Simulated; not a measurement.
# B₂Cl₆: one molecule under many settings, part 2 of 2

Gaussian basis; the settings change from run to run. Earlier steps stand in the parts before.

## (7) r2SCANh/x2c-TZVPPall

Options: a grid of angular degree 11, D3(BJ) with three-body dispersion.

Contents of in.yaml:

```yaml
crystal:
  periodic: [false, false, false]
  atoms:
    - {symbol: Cl, position_ang: [1.699840, -0.926433, 1.921979]}
    - {symbol: B, position_ang: [0.643267, -1.082804, 0.517267]}
    - {symbol: Cl, position_ang: [0.432580, -2.676302, -0.210932]}
    - {symbol: Cl, position_ang: [1.115295, 0.252361, -0.858637]}
    - {symbol: B, position_ang: [-0.642801, 1.083543, -0.516473]}
    - {symbol: Cl, position_ang: [-0.443620, 2.684262, 0.198977]}
    - {symbol: Cl, position_ang: [-1.695680, 0.908724, -1.921734]}
    - {symbol: Cl, position_ang: [-1.108879, -0.243361, 0.869544]}
basis:
  gaussian: {orbitals: x2c-TZVPPall, final_grid: {core_spheres: 5, valence_spheres: 4, degree: 11}}
hamiltonian: {xc: {name: r2SCANh}, dispersion: d3bjatm}
```

Started as:

```console
dft run in.yaml --threads 4 --pin off --events-out ev --progress --plain --max-ram 11315MiB
```

What it wrote, cut to the lines that bear on the results:

```text
Functional definition: r2SCANh
  name "r2SCANh"
  cite "Bursch, Neugebauer, Ehlert & Grimme, J. Chem. Phys. 156, 134105 (2022) doi:10.1063/5.0086040"
  cite "Furness, Kaplan, Ning, Perdew & Sun, J. Phys. Chem. Lett. 11, 8208 (2020) doi:10.1021/acs.jpclett.0c02405"
  cite "Furness, Kaplan, Ning, Perdew & Sun, J. Phys. Chem. Lett. 11, 9248 (2020) doi:10.1021/acs.jpclett.0c03077"
  parent r2scan
[...]
2122 factors; their error is unknown
[...]
mean field -76723.16359524 eV, -2819.5242572970 hartree, gradient 3.0e-5 eV, S^2 0.000000; 0 other end points of the search recorded, 0 dependent functions left out
reference -76723.16361532 eV, -2819.5242580349 hartree; 56, 56 occupied and 258, 258 virtual orbitals, 2122 factors
Total energy: -76723.30494483 eV, -2819.5294517986 hartree
Relativity: scalar
```

Wall time 8.5 s (4 threads of Arm Neoverse V2, shared host); peak memory 1.2 GiB.

## (8) B2PLYP/def2-mTZVP

Set apart from the defaults: charge -1, multiplicity 2.

Changes to in.yaml since step 7:

```diff
@@ -12,3 +12,6 @@
 basis:
-  gaussian: {orbitals: x2c-TZVPPall, final_grid: {core_spheres: 5, valence_spheres: 4, degree: 11}}
-hamiltonian: {xc: {name: r2SCANh}, dispersion: d3bjatm}
+  gaussian: {orbitals: def2-mTZVP}
+total_charge: -1
+magnetization: {spin_polarized: true, initial_magnetization: 1}
+hamiltonian: {xc: {name: B2PLYP}}
+output: {forces: true}
```

Same command.

What it wrote, cut to the lines that bear on the results:

```text
Functional definition: B2PLYP
  name "B2PLYP"
  cite "Grimme, J. Chem. Phys. 124, 034108 (2006) doi:10.1063/1.2148954"
  cite "Becke, Phys. Rev. A 38, 3098 (1988) doi:10.1103/PhysRevA.38.3098"
  cite "Lee, Yang & Parr, Phys. Rev. B 37, 785 (1988) doi:10.1103/PhysRevB.37.785"
[...]
1464 factors; integrals over basis functions are off by at most 8.1e-4 eV
[...]
mean field -76460.72965054 eV, -2809.8799877134 hartree, gradient 6.7e-6 eV, S^2 0.757917; 2 other end points of the search recorded, 0 dependent functions left out
32 core orbitals not correlated: weight in the atoms' cores, before any rotation towards them, 1.000 or more for the frozen orbitals, at most 0.000 for the correlated occupied ones
reference -76460.72984476 eV, -2809.8799948509 hartree; 25, 24 occupied and 113, 114 virtual orbitals, 1464 factors
second order -35.14098723 eV of doubles, -0.00000000 eV of singles
[...]
Total energy: -76470.21791131 eV, -2810.2286748654 hartree
Atom 0 at     1.699840    -0.926433     1.921979 Å, force     0.855328    -0.194399     1.044968 eV/Å
Atom 1 at     0.643267    -1.082804     0.517267 Å, force    -0.228181     0.393062    -0.180992 eV/Å
Atom 2 at     0.432580    -2.676302    -0.210932 Å, force     0.038867    -1.325839    -0.330368 eV/Å
Atom 3 at     1.115295     0.252361    -0.858637 Å, force     1.595830     0.357335    -1.235183 eV/Å
Atom 4 at    -0.642801     1.083543    -0.516473 Å, force     0.233640    -0.386049     0.190254 eV/Å
Atom 5 at    -0.443620     2.684262     0.198977 Å, force    -0.047124     1.326305     0.319885 eV/Å
Atom 6 at    -1.695680     0.908724    -1.921734 Å, force    -0.856403     0.182204    -1.049840 eV/Å
Atom 7 at    -1.108879    -0.243361     0.869544 Å, force    -1.591958    -0.352618     1.241277 eV/Å
Dipole moment:    -0.000070    -0.000016    -0.000178 e Å
```

Run time: 25 s. Hardware: 4 threads of Arm Neoverse V2, shared host; peak memory 1 GiB.

Largest force 2.049 eV/Å, ⟨S²⟩ 0.758.

## (9) LC-wPBE/STO-3G

This run has multiplicity 3, coordinates scaled by 0.92, high accuracy.

Contents of in.yaml:

```yaml
crystal:
  periodic: [false, false, false]
  atoms:
    - {symbol: Cl, position_ang: [1.563852, -0.852318, 1.768221]}
    - {symbol: B, position_ang: [0.591805, -0.996180, 0.475886]}
    - {symbol: Cl, position_ang: [0.397973, -2.462198, -0.194058]}
    - {symbol: Cl, position_ang: [1.026071, 0.232172, -0.789946]}
    - {symbol: B, position_ang: [-0.591377, 0.996860, -0.475156]}
    - {symbol: Cl, position_ang: [-0.408131, 2.469521, 0.183059]}
    - {symbol: Cl, position_ang: [-1.560026, 0.836026, -1.767995]}
    - {symbol: Cl, position_ang: [-1.020169, -0.223892, 0.799980]}
basis:
  gaussian: {orbitals: STO-3G}
magnetization: {spin_polarized: true, initial_magnetization: 2}
hamiltonian: {xc: {name: LC-wPBE}}
accuracy: high
output: {forces: true}
```

The command is unchanged.

What it wrote, cut to the lines that bear on the results:

```text
Functional definition: LC-wPBE
  name "LC-wPBE"
  cite "Vydrov & Scuseria, J. Chem. Phys. 125, 234109 (2006) doi:10.1063/1.2409292"
  cite "Heyd & Scuseria, J. Chem. Phys. 120, 7274 (2004) doi:10.1063/1.1668634"
  cite "Ernzerhof & Perdew, J. Chem. Phys. 109, 3313 (1998) doi:10.1063/1.476928"
  cite "Perdew, Burke & Ernzerhof, Phys. Rev. Lett. 77, 3865 (1996) doi:10.1103/PhysRevLett.77.3865"
  parent pbe
[...]
1400 factors; integrals over basis functions are off by at most 1.7e-8 eV
467 factors; integrals over basis functions are off by at most 9.6e-10 eV
[...]
mean field -75623.17805179 eV, -2779.1005341723 hartree, gradient 7.8e-8 eV, S^2 2.004734; 6 other end points of the search recorded, 0 dependent functions left out
[...]
reference -75623.17805179 eV, -2779.1005341723 hartree; 57, 55 occupied and 7, 9 virtual orbitals, 1400 factors
Total energy: -75623.17805179 eV, -2779.1005341723 hartree
Atom 0 at     1.563852    -0.852318     1.768221 Å, force     4.678072     0.498412     6.697863 eV/Å
Atom 1 at     0.591805    -0.996180     0.475886 Å, force     0.980519     1.261964    -1.585375 eV/Å
Atom 2 at     0.397973    -2.462198    -0.194058 Å, force    -1.122845    -7.516215    -3.061834 eV/Å
Atom 3 at     1.026071     0.232172    -0.789946 Å, force     6.769121     1.518444    -5.235900 eV/Å
Atom 4 at    -0.591377     0.996860    -0.475156 Å, force     2.057528    -0.557547    -0.716811 eV/Å
Atom 5 at    -0.408131     2.469521     0.183059 Å, force     0.564630     7.429816     3.391696 eV/Å
Atom 6 at    -1.560026     0.836026    -1.767995 Å, force    -5.171709    -0.696160    -6.316548 eV/Å
Atom 7 at    -1.020169    -0.223892     0.799980 Å, force    -8.755316    -1.938715     6.826909 eV/Å
Dipole moment:    -0.118947    -0.027355     0.091375 e Å
```

It took 20 s on 4 threads of Arm Neoverse V2, shared host; peak memory 0.4 GiB.

Largest force 11.270 eV/Å, dipole 0.73 D, ⟨S²⟩ 2.005.

## (10) B2GP-PLYP/ANO-RCC-VTZP

Options: a point charge of -1.00 e beside it, high accuracy.

Contents of in.yaml:

```yaml
crystal:
  periodic: [false, false, false]
  atoms:
    - {symbol: Cl, position_ang: [1.699840, -0.926433, 1.921979]}
    - {symbol: B, position_ang: [0.643267, -1.082804, 0.517267]}
    - {symbol: Cl, position_ang: [0.432580, -2.676302, -0.210932]}
    - {symbol: Cl, position_ang: [1.115295, 0.252361, -0.858637]}
    - {symbol: B, position_ang: [-0.642801, 1.083543, -0.516473]}
    - {symbol: Cl, position_ang: [-0.443620, 2.684262, 0.198977]}
    - {symbol: Cl, position_ang: [-1.695680, 0.908724, -1.921734]}
    - {symbol: Cl, position_ang: [-1.108879, -0.243361, 0.869544]}
basis:
  gaussian: {orbitals: ANO-RCC-VTZP, point_charges: [{charge: -1.00, position_ang: [6.147, -0.538, 0.274]}]}
hamiltonian: {xc: {name: B2GP-PLYP}}
accuracy: high
output: {forces: true}
```

Same command.

What it wrote, cut to the lines that bear on the results:

```text
Functional definition: B2GP-PLYP
  name "B2GP-PLYP"
  cite "Karton, Tarnopolsky, Lamère, Schatz & Martin, J. Phys. Chem. A 112, 12868 (2008) doi:10.1021/jp801805p"
  cite "Becke, Phys. Rev. A 38, 3098 (1988) doi:10.1103/PhysRevA.38.3098"
  cite "Lee, Yang & Parr, Phys. Rev. B 37, 785 (1988) doi:10.1103/PhysRevB.37.785"
[...]
4835 factors; integrals over basis functions are off by at most 3.6e-9 eV
[...]
mean field -76684.56940830 eV, -2818.1059470870 hartree, gradient 4.4e-8 eV, S^2 0.000000; 0 other end points of the search recorded, 0 dependent functions left out
32 core orbitals not correlated: weight in the atoms' cores, before any rotation towards them, 1.000 or more for the frozen orbitals, at most 0.000 for the correlated occupied ones
reference -76684.56942930 eV, -2818.1059478589 hartree; 24, 24 occupied and 208, 208 virtual orbitals, 4835 factors
second order -42.88736209 eV of doubles, -0.00000000 eV of singles
[...]
Total energy: -76700.00887966 eV, -2818.6733371941 hartree
Relativity: scalar
Atom 0 at     1.699840    -0.926433     1.921979 Å, force    -0.120416    -0.025377    -0.116855 eV/Å
Atom 1 at     0.643267    -1.082804     0.517267 Å, force     0.515896    -0.001842     0.259650 eV/Å
Atom 2 at     0.432580    -2.676302    -0.210932 Å, force    -0.091290    -0.172266    -0.088909 eV/Å
Atom 3 at     1.115295     0.252361    -0.858637 Å, force    -0.087013     0.134531    -0.017760 eV/Å
Atom 4 at    -0.642801     1.083543    -0.516473 Å, force     0.440342    -0.266967     0.081807 eV/Å
Atom 5 at    -0.443620     2.684262     0.198977 Å, force    -0.048579     0.205605     0.058076 eV/Å
Atom 6 at    -1.695680     0.908724    -1.921734 Å, force    -0.227852     0.021464    -0.224483 eV/Å
Atom 7 at    -1.108879    -0.243361     0.869544 Å, force    -0.313491     0.095383     0.064959 eV/Å
Dipole moment:     0.360893    -0.043450     0.043853 e Å
```

Wall time 7.1 min (4 threads of Arm Neoverse V2, shared host); peak memory 3.4 GiB.

Largest force 0.578 eV/Å, dipole 1.76 D.

## (11) All runs side by side

```
                 level  charge  multiplicity               geometry  functions  energy (eV)     time
      HSE06/def2-TZVPP       0             1                relaxed        314   -76469.717      7 s
    r2SCAN0/def2-mTZVP       0             1                relaxed        170   -76489.696    6.5 s
     B97M-V/def2-mTZVP       0             1                 scaled        170   -76468.814    6.5 s
    r2SCAN0/cc-pVTZ-DK       0             3                 shaken        264   -76716.702  4.2 min
      rPW86-PBE/STO-3G       0             1                relaxed         64   -75707.228    2.9 s
  r2SCANh/x2c-TZVPPall       0             1                relaxed        314   -76723.305    8.5 s
     B2PLYP/def2-mTZVP      -1             2                relaxed        170   -76470.218     25 s
        LC-wPBE/STO-3G       0             3                 scaled         64   -75623.178     20 s
B2GP-PLYP/ANO-RCC-VTZP       0             1  relaxed, point charge        264   -76700.009  7.1 min
```

## (12) What came out

The summary covers parts 1 to 2.

| quantity | value |
| --- | --- |
| runs | 9 |
| quickest | rPW86-PBE/STO-3G, 2.9 s |
| slowest | B2GP-PLYP/ANO-RCC-VTZP, 7.1 min |
| spread of total energies, same state and geometry | 1016.1 eV |

What this shows: B2GP-PLYP/ANO-RCC-VTZP took 147 times as long as rPW86-PBE/STO-3G. The jobs differ in tasks and options as well as level. Total energies at one charge and spin differ by 1016 eV between levels, so only differences within one level mean anything. Some of these runs are scalar-relativistic and others not, which shifts the totals of all-electron atoms past neon by several eV an atom and more; core potentials, where a basis has them, take the core out of the total altogether.
